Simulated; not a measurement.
**YHSe: energies, forces and stress near the listed structure**

Aim: see how energy, forces, stress and gap of YHSe answer to moves of single atoms, random distortions, further strains and shifts, other functionals. Nothing is relaxed unless a step says so.

Computed with an electronic-structure code (DFT PBEsol, scalar-relativistic, plane waves, PAW, unless a step's input says otherwise).

## Step 1: The structure to begin with

The structure is hexagonal, space group P-6m2 (No. 187). Conventional cell: a = 3.841 Å, b = 3.841 Å, c = 3.916 Å, α = 90.00°, β = 90.00°, γ = 120.00°. Around Y (site symmetry -6m2) lie 3 H at 2.22 Å and 6 Se at 2.96 Å. Around H (site symmetry -6m2) lie 3 Y at 2.22 Å. Se (site symmetry -6m2) has 6 Y at 2.96 Å and 6 H at 2.96 Å as nearest neighbours.

Structure file:

```xyz
3
Lattice="3.8409 0.0000 0.0000 -1.9205 3.3263 0.0000 0.0000 0.0000 3.9155" Properties=species:S:1:pos:R:3 pbc="T T T"
Y     0.0000    0.0000    0.0000
H     0.0000    2.2176    0.0000
Se    1.9205    1.1088    1.9578
```

The structure comes from the Materials Project (structure only).

## Step 2: Random moves and strain, cell strained

What differs from the listed cell: strain xx, yy, zz, yz, xz, xy = +0.3, -1.9, -3.4, -2.0, -0.2, +0.5 %; atoms moved by 0.03 Å root mean square, at most 0.04 Å.

Input file input.yaml:

```yaml
crystal:
  lattice:
    - [3.8535679999, 0.0202032988, -0.0081811837]
    - [-1.9092874299, 3.2514120149, -0.0608063817]
    - [-0.0083401206, -0.0763923719, 3.7827341189]
  atoms:
    - { symbol: "Y", position: [0.0024876372, 0.0050325521, 0.0006103869] }
    - { symbol: H, position: [0.3371708551, 0.6593974281, -0.0023674838] }
    - { symbol: Se, position: [0.6603415077, 0.3355700198, 0.5017570969] }
basis:
  ecutwfc: 420
kpoints:
  mp_grid: { grid: [9, 9, 8] }
hamiltonian:
  xc: pbesol
scf:
  occupations: { method: gaussian, width: 0.02 }
output:
  forces: true
  stress: true
  eigenvalues: true
  populations: true
```

Launch:

```bash
dft run input.yaml --threads 1 --pin off --max-ram 1331MiB --backend cpu --events-out ev --progress --plain --runs-dir out
```

Log (excerpt; [...] marks lines left out):

```text
Warning: RAYON_NUM_THREADS=1 ignored (pool sized by the plan → 1); use --threads N
[...]
Pseudopotentials: kind: paw
Pseudopotential: Y, paw, valence charge 11, recommended cutoff 420 eV (normal), Y.paw
Pseudopotential: H, paw, valence charge 1, recommended cutoff 420 eV (normal), H.paw
Pseudopotential: Se, paw, valence charge 16, recommended cutoff 420 eV (normal), Se.paw
Functional definition: PBEsol
[...]
Crystal: 3 atoms, lattice volume = 47.523 Å³
Basis set: ecut = 420 eV, 917 PW (Γ), exchange–correlation on 54×54×54 points (8 copies of the dense FFT grid, shifted against one another)
Bands: 18, of which v1, the nominal top of the filled ones, is band 14 counted from 1 (13 counted from 0)
Symmetry: 1 space group operations
Space group: P1 (ITA 1), of the structure as read, at distance tolerance 3.6e-5 Å
k-points: 325 of 648 (time reversal used)
[...]
SCF iter   1: F=—  HF=-9239.461144 eV  |F-HF|=—  |Δ(HF+E_count)|=         —  Δρ=7.41e-3  dr2=2.86e-2  ethr=1.77e-3  ⟨swp⟩=6.0  Hψ=26699  notcnv=0
[...]
SCF iter   6: F=-9239.453535 eV  HF=-9239.453535 eV  |F-HF|=3.86e-8  |Δ(HF+E_count)|=   1.76e-6  Δρ=1.56e-5  dr2=4.83e-8  ethr=3.57e-10  ⟨swp⟩=3.3  Hψ=24598  notcnv=0
[...]
SCF converged after 6 iterations
Free energy (F): -9239.453535 eV
[...]
E sigma→0 (E₀):  -9239.453535 eV
Fermi energy:    11.685846 eV
[...]
--- Forces (eV/Å), atoms counted from 1 ---
  atom   1  Y     -0.06157217    -0.16802895     0.04451494
  atom   2  H     -0.12781346     0.22173109     0.02172561
  atom   3  Se     0.18937932    -0.05372123    -0.06624181
[...]
--- Stress (GPa, compression-positive) ---
       -1.831699      -0.419178       0.348738
       -0.419178       2.038815       3.119102
        0.348738       3.119102       3.500486
  P = ⅓ Tr σ = 1.2359 GPa (12.359 kbar)
--- Band table (eV; the first three rows and the last of 325) ---
  k-point 0: bands = ["-36.0832", "-36.0823", "-36.0789", "-36.0616", "-36.0614", "-30.7602", "-10.7941", "-10.7116", "-10.6883", "-2.3831", "7.5430", "9.1840", "9.3008", "9.5498", "12.2593", "14.8275", "15.0539", "15.2773"]
[...]
--- Löwdin populations: 3 sites ---
  site symbol       q [e]
     0      Y     10.5395
     1      H      1.1941
     2     Se     16.2175
  spilling = 0.001746 (of n_electrons = 28.000000)
```

It took 48 s on 1 thread of an x86-64 CPU, shared host; peak memory 0.57 GiB.

Per atom:

| atom | Löwdin electrons |
| --- | --- |
| Y1 | 10.54 |
| H2 | 1.19 |
| Se3 | 16.22 |

## Step 3: Changed: xc_grid 2, hubbard.sites [{species: Y, l: d, u_eff: 2.0}], hubbard.double_counting amf, preconditioner none

Changes to input.yaml since step 2:

```diff
@@ -11,2 +11,3 @@
   ecutwfc: 420
+  xc_grid: 2
 kpoints:
@@ -15,8 +16,9 @@
   xc: pbesol
+  hubbard: { sites: [{ species: "Y", l: d, u_eff: 2.0 }], double_counting: amf }
 scf:
   occupations: { method: gaussian, width: 0.02 }
+  mixing: { preconditioner: none }
 output:
   forces: true
+  eigenvalues: true
   stress: true
-  eigenvalues: true
-  populations: true
```

Launch:

```bash
dft run input.yaml --threads 1 --pin off --max-ram 1331MiB --backend cpu --events-out ev --progress --plain --runs-dir out
```

Log:

```text
Warning: RAYON_NUM_THREADS=1 ignored (pool sized by the plan → 1); use --threads N
Y: projections on atomic orbitals take those of the free atom [Ar 3d10] 4s2 4p6 4d1 5s2, of charge +0.00 (hamiltonian.pseudopotentials.projection_atoms); the dataset's partial waves leave at most 3.7e-6 of an orbital's norm unspanned inside its sphere
H: projections on atomic orbitals take those of the free atom 1s1, of charge +0.00 (hamiltonian.pseudopotentials.projection_atoms); the dataset's partial waves leave at most 1.2e-11 of an orbital's norm unspanned inside its sphere
Se: projections on atomic orbitals take those of the free atom [Ar] 3d10 4s2 4p4, of charge +0.00 (hamiltonian.pseudopotentials.projection_atoms); the dataset's partial waves leave at most 2.3e-6 of an orbital's norm unspanned inside its sphere
Engine: dft, x86_64-unknown-linux-gnu
[... 5 set-up lines as earlier in the session ...]
  exchange = pbesol_x
  correlation = pbesol_c
Crystal: 3 atoms, lattice volume = 47.523 Å³
Basis set: ecut = 420 eV, 917 PW (Γ), exchange–correlation on 54×54×54 points (8 copies of the dense FFT grid, shifted against one another)
Bands: 18, of which v1, the nominal top of the filled ones, is band 14 counted from 1 (13 counted from 0)
[... 2 set-up lines as earlier in the session ...]
k-points: 325 of 648 (time reversal used)
Non-local potential: Y, projectors of the file, l = 0: 3, l = 1: 2, l = 2: 2, l = 3: 1
Non-local potential: H, projectors of the file, l = 0: 2, l = 1: 1
Non-local potential: Se, projectors of the file, l = 0: 2, l = 1: 2, l = 2: 3, l = 3: 1
PAW form: soft (Blöchl's): semilocal exchange-correlation on the pseudo side does not see the compensation charge
PAW frozen core: Y, regenerated for the run's functional, and the local potential with it (the file was generated under x = pbe(κ = 0.804, μ = 0.2195149727645171), c = pbe(β = 0.06672455060314922))
PAW frozen core: Se, regenerated for the run's functional, and the local potential with it (the file was generated under x = pbe(κ = 0.804, μ = 0.2195149727645171), c = pbe(β = 0.06672455060314922))
PAW one-centre angular grid: Y, 590 points (default); XC on 64 Gauss nodes
PAW one-centre angular grid: H, 110 points (default); XC on 64 Gauss nodes
PAW one-centre angular grid: Se, 590 points (default); XC on 64 Gauss nodes
Initial density: superposition of atomic densities (chi_scale 0.1, normalization cell, long waves kept (reshape's long-wave potential 0.00 eV rms))
Initial wavefunctions: pseudopotential atomic-orbital guess
Functional: x = pbesol(κ = 0.804, μ = 0.12345679012345678), c = pbesol(β = 0.046)
SCF iter   1: F=—  HF=-9240.864911 eV  |F-HF|=—  |Δ(HF+E_count)|=         —  Δρ=6.80e-2  dr2=3.93e0  ethr=3.10e-3  ⟨swp⟩=6.0  Hψ=25322  notcnv=0
SCF iter   2: F=—  HF=-9239.632817 eV  |F-HF|=—  |Δ(HF+E_count)|=    1.23e0  Δρ=2.97e-2  dr2=4.80e-1  ethr=3.10e-3  ⟨swp⟩=4.1  Hψ=15646  notcnv=0
SCF iter   3: F=—  HF=-9239.465831 eV  |F-HF|=—  |Δ(HF+E_count)|=   1.67e-1  Δρ=1.15e-2  dr2=3.60e-2  ethr=1.71e-3  ⟨swp⟩=2.9  Hψ=13865  notcnv=0
SCF iter   4: F=—  HF=-9239.455681 eV  |F-HF|=—  |Δ(HF+E_count)|=   1.02e-2  Δρ=2.47e-3  dr2=1.61e-3  ethr=1.29e-4  ⟨swp⟩=2.4  Hψ=8254  notcnv=0
SCF iter   5: F=—  HF=-9239.455467 eV  |F-HF|=—  |Δ(HF+E_count)|=   2.13e-4  Δρ=2.61e-4  dr2=1.56e-5  ethr=5.74e-6  ⟨swp⟩=2.0  Hψ=11706  notcnv=0
SCF iter   6: F=—  HF=-9239.455469 eV  |F-HF|=—  |Δ(HF+E_count)|=   1.87e-6  Δρ=7.78e-5  dr2=1.33e-6  ethr=5.58e-8  ⟨swp⟩=2.0  Hψ=10400  notcnv=0
SCF iter   7: F=-9239.455470 eV  HF=-9239.455470 eV  |F-HF|=2.33e-9  |Δ(HF+E_count)|=   6.95e-7  Δρ=1.16e-5  dr2=4.26e-8  ethr=3.57e-10  ⟨swp⟩=3.3  Hψ=24159  notcnv=0
SCF 1 converged in 7 iterations: F = -9239.455470 eV  dr2 = 4.26e-8
SCF converged after 7 iterations
Free energy (F): -9239.455470 eV
Harris-Foulkes:  -9239.455470 eV  (|F-HF|=2.33e-9)
Internal energy: -9239.455470 eV  (E = F + TS)
E sigma→0 (E₀):  -9239.455470 eV
Fermi energy:    11.680242 eV
--- Per-component energies (eV) ---
  E_band       = -425.740994
  E_kinetic    = 441.552679
  E_local      = -2834.491892  (includes V_loc(G=0)·N_el)
  E_nonlocal   = -540.984660
  E_hartree    = 1328.391366
  E_xc         = -287.291606
  E_vxc        = -312.353148  (∫ρ·V_xc dr)
  E_hubbard    = -0.002111  (on-site DFT+U / exact-exchange correction)
  E_vhub       = -0.004214  (the Hubbard potential's part of the band-sum identity)
  E_paw        = -4641.161807  (= ΣΔE_a)
  E_vpaw       = 163.764724  (= ΣTr[D̂ρ^β])
  E_aug_tail   = -0.001725  (compensation charges beyond the density's cutoff)
  E_ewald      = -2706.622938
  E_core_change = 1.157223  (= ΣΔE_core)
  E_smearing   = -0.000000  (= −TS)
  E_closure    = -0.000000  (closes the sum)
  Σ components = -9239.455470   (vs F -9239.455470, Δ=0.00e0)
DFT+U double counting: amf (around mean field; hamiltonian.hubbard.double_counting)
--- Forces (eV/Å), atoms counted from 1 ---
  atom   1  Y     -0.05993957    -0.15462239     0.04311516
  atom   2  H     -0.12753715     0.20923321     0.02242235
  atom   3  Se     0.18747588    -0.05456819    -0.06539630
  max |Σ_I F_I| component: 1.41e-4 eV/Å
--- Stress (GPa, compression-positive) ---
       -1.770396      -0.427432       0.340988
       -0.427432       1.972689       3.061163
        0.340988       3.061163       3.515797
  P = ⅓ Tr σ = 1.2394 GPa (12.394 kbar)
--- Band table (eV; the first three rows and the last of 325) ---
  k-point 0: bands = ["-36.0802", "-36.0793", "-36.0760", "-36.0585", "-36.0584", "-30.7598", "-10.7945", "-10.7117", "-10.6867", "-2.3818", "7.5355", "9.1819", "9.2940", "9.5499", "12.2518", "14.8312", "15.0634", "15.2915"]
  k-point 1: bands = ["-36.0802", "-36.0792", "-36.0760", "-36.0585", "-36.0584", "-30.7578", "-10.8413", "-10.7082", "-10.6834", "-2.2504", "6.9128", "9.2472", "9.3951", "9.9370", "12.5430", "13.9656", "14.2320", "15.8986"]
  k-point 2: bands = ["-36.0802", "-36.0791", "-36.0760", "-36.0585", "-36.0584", "-30.7530", "-10.9512", "-10.6997", "-10.6754", "-1.9131", "5.8303", "9.4087", "9.5745", "10.5335", "13.1676", "13.3542", "13.5068", "15.7152"]
  k-point 324: bands = ["-36.0804", "-36.0790", "-36.0760", "-36.0584", "-36.0580", "-30.7353", "-11.0208", "-10.7853", "-10.7758", "-1.4497", "5.9433", "8.3287", "8.5229", "9.6854", "13.6364", "14.6450", "15.1748", "16.0921"]
Occupation matrices written to <dir>
```

It took 50 s on 1 thread of an x86-64 CPU, shared host; peak memory 0.78 GiB.

| run | ending | energy change | pressure (GPa) | gap (eV) | force (eV/Å) | cycles | time |
| --- | --- | --- | --- | --- | --- | --- | --- |
| step 2 | converged | 0 | 1.2 | 1.15 | 0.26 | 6 | 48 s |
| variant | converged | -0.6 meV/atom (U changed: no physical gain or loss) | 1.2 | 1.14 | 0.25 | 7 | 50 s |

The U term adds an energy of its own, so the shift says nothing about which run is better. Cost: 7 SCF cycles against 6.

## Step 4: One atom moved

Against the listed cell: atom 3 (Se) moved by 0.09 Å.

Input file input.yaml:

```yaml
crystal:
  lattice:
    - [3.8409313358, 0.0, 0.0]
    - [-1.9204656679, 3.326344111, 0.0]
    - [0.0, 0.0, 3.91554956]
  atoms:
    - { symbol: "Y", position: [0.0, 0.0, 0.0] }
    - { symbol: H, position: [0.33333333, 0.66666667, 0.0] }
    - { symbol: Se, position: [0.6801300448, 0.3398119141, 0.4800641011] }
basis:
  ecutwfc: 420
kpoints:
  mp_grid: { grid: [9, 9, 8] }
hamiltonian:
  xc: pbesol
scf:
  occupations: { method: gaussian, width: 0.02 }
output:
  forces: true
  stress: true
  eigenvalues: true
```

Launch:

```bash
dft run input.yaml --threads 1 --pin off --max-ram 1331MiB --backend cpu --events-out ev --progress --plain --runs-dir out
```

Log (excerpt; [...] marks lines left out):

```text
Warning: RAYON_NUM_THREADS=1 ignored (pool sized by the plan → 1); use --threads N
[...]
[... 5 set-up lines as earlier in the session ...]
[...]
Crystal: 3 atoms, lattice volume = 50.026 Å³
Basis set: ecut = 420 eV, 985 PW (Γ), exchange–correlation on 54×54×54 points (8 copies of the dense FFT grid, shifted against one another)
Bands: 18, of which v1, the nominal top of the filled ones, is band 14 counted from 1 (13 counted from 0)
[... 1 set-up line as earlier in the session ...]
Space group: P1 (ITA 1), of the structure as read, at distance tolerance 3.7e-5 Å
k-points: 325 of 648 (time reversal used)
[...]
SCF iter   6: F=-9239.451120 eV  HF=-9239.451120 eV  |F-HF|=2.84e-8  |Δ(HF+E_count)|=   1.61e-6  Δρ=1.39e-5  dr2=4.50e-8  ethr=3.57e-10  ⟨swp⟩=3.1  Hψ=23063  notcnv=0
[...]
SCF converged after 6 iterations
Free energy (F): -9239.451120 eV
[...]
E sigma→0 (E₀):  -9239.451120 eV
Fermi energy:    11.011957 eV
[...]
--- Forces (eV/Å), atoms counted from 1 ---
  atom   1  Y      0.15886491     0.08676056    -0.39324179
  atom   2  H      0.03748525     0.02059440    -0.08773600
  atom   3  Se    -0.19634356    -0.10735047     0.48096225
[...]
--- Stress (GPa, compression-positive) ---
       -3.036888      -0.101143      -0.187643
       -0.101143      -2.926486      -0.102320
       -0.187643      -0.102320      -3.413401
  P = ⅓ Tr σ = -3.1256 GPa (-31.256 kbar)
--- Band table (eV; the first three rows and the last of 325) ---
  k-point 0: bands = ["-36.7496", "-36.7476", "-36.7461", "-36.7235", "-36.7235", "-31.6909", "-11.7134", "-11.6127", "-11.6081", "-2.8765", "6.7272", "8.6355", "8.7368", "8.7671", "11.7243", "13.9546", "14.1577", "14.3119"]
[...]
```

Run time: 32 s. Hardware: 1 thread of an x86-64 CPU, shared host; peak memory 0.59 GiB.

## Step 5: Functional and cell changed: r2SCAN

Against the listed cell: strain xx, yy, zz, yz, xz, xy = +6.3, +6.3, -2.7, +0.0, +0.0, +0.0 %.

Input file input.yaml:

```yaml
crystal:
  lattice:
    - [4.0823338703, 0.0, 0.0]
    - [-2.0411669351, 3.5354048384, 0.0]
    - [0.0, 0.0, 3.8092423894]
  atoms:
    - { symbol: "Y", position: [0.0, 0.0, 0.0] }
    - { symbol: H, position: [0.33333333, 0.66666667, 0.0] }
    - { symbol: Se, position: [0.66666667, 0.33333333, 0.5] }
basis:
  ecutwfc: 500
kpoints:
  mp_grid: { grid: [9, 9, 8] }
hamiltonian:
  xc: r2scan
scf:
  occupations: { method: gaussian, width: 0.02 }
output:
  forces: true
  stress: true
  eigenvalues: true
  populations: true
```

Launch:

```bash
dft run input.yaml --threads 1 --pin off --max-ram 1331MiB --backend cpu --events-out ev --progress --plain --runs-dir out
```

Log (excerpt; [...] marks lines left out):

```text
Warning: RAYON_NUM_THREADS=1 ignored (pool sized by the plan → 1); use --threads N
[...]
[... 1 set-up line as earlier in the session ...]
Pseudopotential: Y, paw, valence charge 11, recommended cutoff 500 eV (meta_gga), Y.paw
Pseudopotential: H, paw, valence charge 1, recommended cutoff 500 eV (meta_gga), H.paw
Pseudopotential: Se, paw, valence charge 16, recommended cutoff 500 eV (meta_gga), Se.paw
Functional definition: r2SCAN
[...]
Crystal: 3 atoms, lattice volume = 54.978 Å³
Basis set: ecut = 500 eV, 1387 PW (Γ), exchange–correlation on 120×120×120 points (64 copies of the dense FFT grid, shifted against one another)
Bands: 18, of which v1, the nominal top of the filled ones, is band 14 counted from 1 (13 counted from 0)
Symmetry: 12 space group operations
Space group: P-6m2 (ITA 187), of the structure as read, at distance tolerance 3.8e-5 Å
k-points: 60 of 648 (time reversal used)
[...]
SCF converged after 7 iterations
Free energy (F): -9358.560040 eV
[...]
E sigma→0 (E₀):  -9358.560040 eV
Fermi energy:    9.662145 eV
[...]
--- Forces (eV/Å), atoms counted from 1 ---
  atom   1  Y      0.00000000     0.00000000     0.00000000
  atom   2  H      0.00000000     0.00000000     0.00000000
  atom   3  Se     0.00000000     0.00000000     0.00000000
[...]
--- Stress (GPa, compression-positive) ---
      -10.761048       0.000000       0.000000
       -0.000000     -10.761048       0.000000
        0.000000       0.000000       1.266466
  P = ⅓ Tr σ = -6.7519 GPa (-67.519 kbar)
--- Band table (eV; the first three rows and the last of 60) ---
  k-point 0: bands = ["-38.6551", "-38.6551", "-38.6521", "-38.6502", "-38.6502", "-34.9910", "-14.2621", "-14.1914", "-14.1914", "-4.3178", "6.0108", "7.1254", "7.1254", "7.7945", "10.2641", "13.1150", "13.1150", "13.1860"]
[...]
--- Löwdin populations: 3 sites ---
  site symbol       q [e]
     0      Y     10.2528
     1      H      1.2845
     2     Se     16.4119
  spilling = 0.001816 (of n_electrons = 28.000000)
```

Wall time 22 s (1 thread of an x86-64 CPU, shared host); peak memory 0.51 GiB.

By site:

| atom | Löwdin electrons |
| --- | --- |
| Y1 | 10.25 |
| H2 | 1.28 |
| Se3 | 16.41 |

## Step 6: Variant: basis.precision f64, hubbard.sites [{species: Y, l: d, u_eff: 3.0}], hubbard.double_counting amf, pseudopotentials.kind paw, pseudopotentials.source jth, eigensolver.kind davidson

Changes to input.yaml since step 5:

```diff
@@ -11,2 +11,3 @@
   ecutwfc: 500
+  precision: f64
 kpoints:
@@ -15,8 +16,10 @@
   xc: r2scan
+  hubbard: { sites: [{ species: "Y", l: d, u_eff: 3.0 }], double_counting: amf }
+  pseudopotentials: { kind: paw, source: jth }
 scf:
   occupations: { method: gaussian, width: 0.02 }
+  eigensolver: { kind: davidson }
 output:
   forces: true
+  eigenvalues: true
   stress: true
-  eigenvalues: true
-  populations: true
```

Launch:

```bash
dft run input.yaml --threads 1 --pin off --max-ram 1331MiB --backend cpu --events-out ev --progress --plain --runs-dir out
```

Log (excerpt; [...] marks lines left out):

```text
Warning: basis.ecutwfc = 500 eV is below the records' recommended 900 eV, and the density's cutoff is lower with it unless basis.ecutrho_ratio is high enough to keep the records' density cutoff: compare with a run at a higher cutoff
Warning: <dir> the checks of this Y dataset prove no rule for summing its radial tables, as where they were carried onto another mesh than they were made on, and Gregory's rule is taken, under which a leading mesh point left out moves its sums only by what lay on the interval it spanned. [...]
Warning: <dir> the checks of this H dataset prove no rule for summing its radial tables, as where they were carried onto another mesh than they were made on, and Gregory's rule is taken, under which a leading mesh point left out moves its sums only by what lay on the interval it spanned. [...]
Warning: <dir> the checks of this Se dataset prove no rule for summing its radial tables, as where they were carried onto another mesh than they were made on, and Gregory's rule is taken, under which a leading mesh point left out moves its sums only by what lay on the interval it spanned. [...]
Warning: RAYON_NUM_THREADS=1 ignored (pool sized by the plan → 1); use --threads N
[...]
Basis set: ecut = 500 eV, 1387 PW (Γ), exchange–correlation on 160×160×144 points (64 copies of the dense FFT grid, shifted against one another)
Bands: 13, of which v1, the nominal top of the filled ones, is band 9 counted from 1 (8 counted from 0)
[... 2 set-up lines as earlier in the session ...]
k-points: 60 of 648 (time reversal used)
[...]
SCF iter   1: F=—  HF=-6461.765144 eV  |F-HF|=—  |Δ(HF+E_count)|=         —  Δρ=4.34e-2  dr2=1.13e0  dr2_τ=1.57e-2  ethr=6.29e-3  ⟨swp⟩=2.5  Hψ=4974  notcnv=0
[...]
SCF iter   8: F=-6461.637948 eV  HF=-6461.637948 eV  |F-HF|=2.89e-8  |Δ(HF+E_count)|=   1.30e-7  Δρ=1.70e-5  dr2=6.37e-8  dr2_τ=4.22e-9  ethr=4.42e-9  ⟨swp⟩=2.0  Hψ=1560  notcnv=0
[...]
SCF converged after 8 iterations
Free energy (F): -6461.637948 eV
[...]
E sigma→0 (E₀):  -6461.637948 eV
Fermi energy:    8.645845 eV
[...]
DFT+U double counting: amf (around mean field; hamiltonian.hubbard.double_counting)
--- Forces (eV/Å), atoms counted from 1 ---
  atom   1  Y      0.00000000     0.00000000     0.00000000
  atom   2  H      0.00000000     0.00000000     0.00000000
  atom   3  Se    -0.00000000     0.00000000     0.00000000
[...]
--- Stress (GPa, compression-positive) ---
      -10.780364       0.000000       0.000000
        0.000000     -10.780364       0.000000
        0.000000       0.000000       1.227838
  P = ⅓ Tr σ = -6.7776 GPa (-67.776 kbar)
--- Band table (eV; the first three rows and the last of 60) ---
  k-point 0: bands = ["-36.0308", "-15.2983", "-15.2256", "-15.2256", "-5.3296", "4.9944", "6.1012", "6.1012", "6.7755", "9.2498", "12.0790", "12.0790", "12.1900"]
[...]
Occupation matrices written to <dir>
```

It took 18 s on 1 thread, shared host; peak memory 0.63 GiB.

| run | ending | energy change | pressure (GPa) | gap (eV) | force (eV/Å) | cycles | time |
| --- | --- | --- | --- | --- | --- | --- | --- |
| step 5 | converged | - | -6.8 | 1.20 | 0.00 | 7 | 22 s |
| variant | converged | not comparable | -6.8 | 1.21 | 0.00 | 8 | 18 s |

After a change of potentials the difference of the totals has no physical meaning; pressure, gap, moments and forces, where computed, barely move. The cutoff is far under what these potentials recommend, so these values carry a basis error that can be large.

(Part 1 of 2 ends here.)
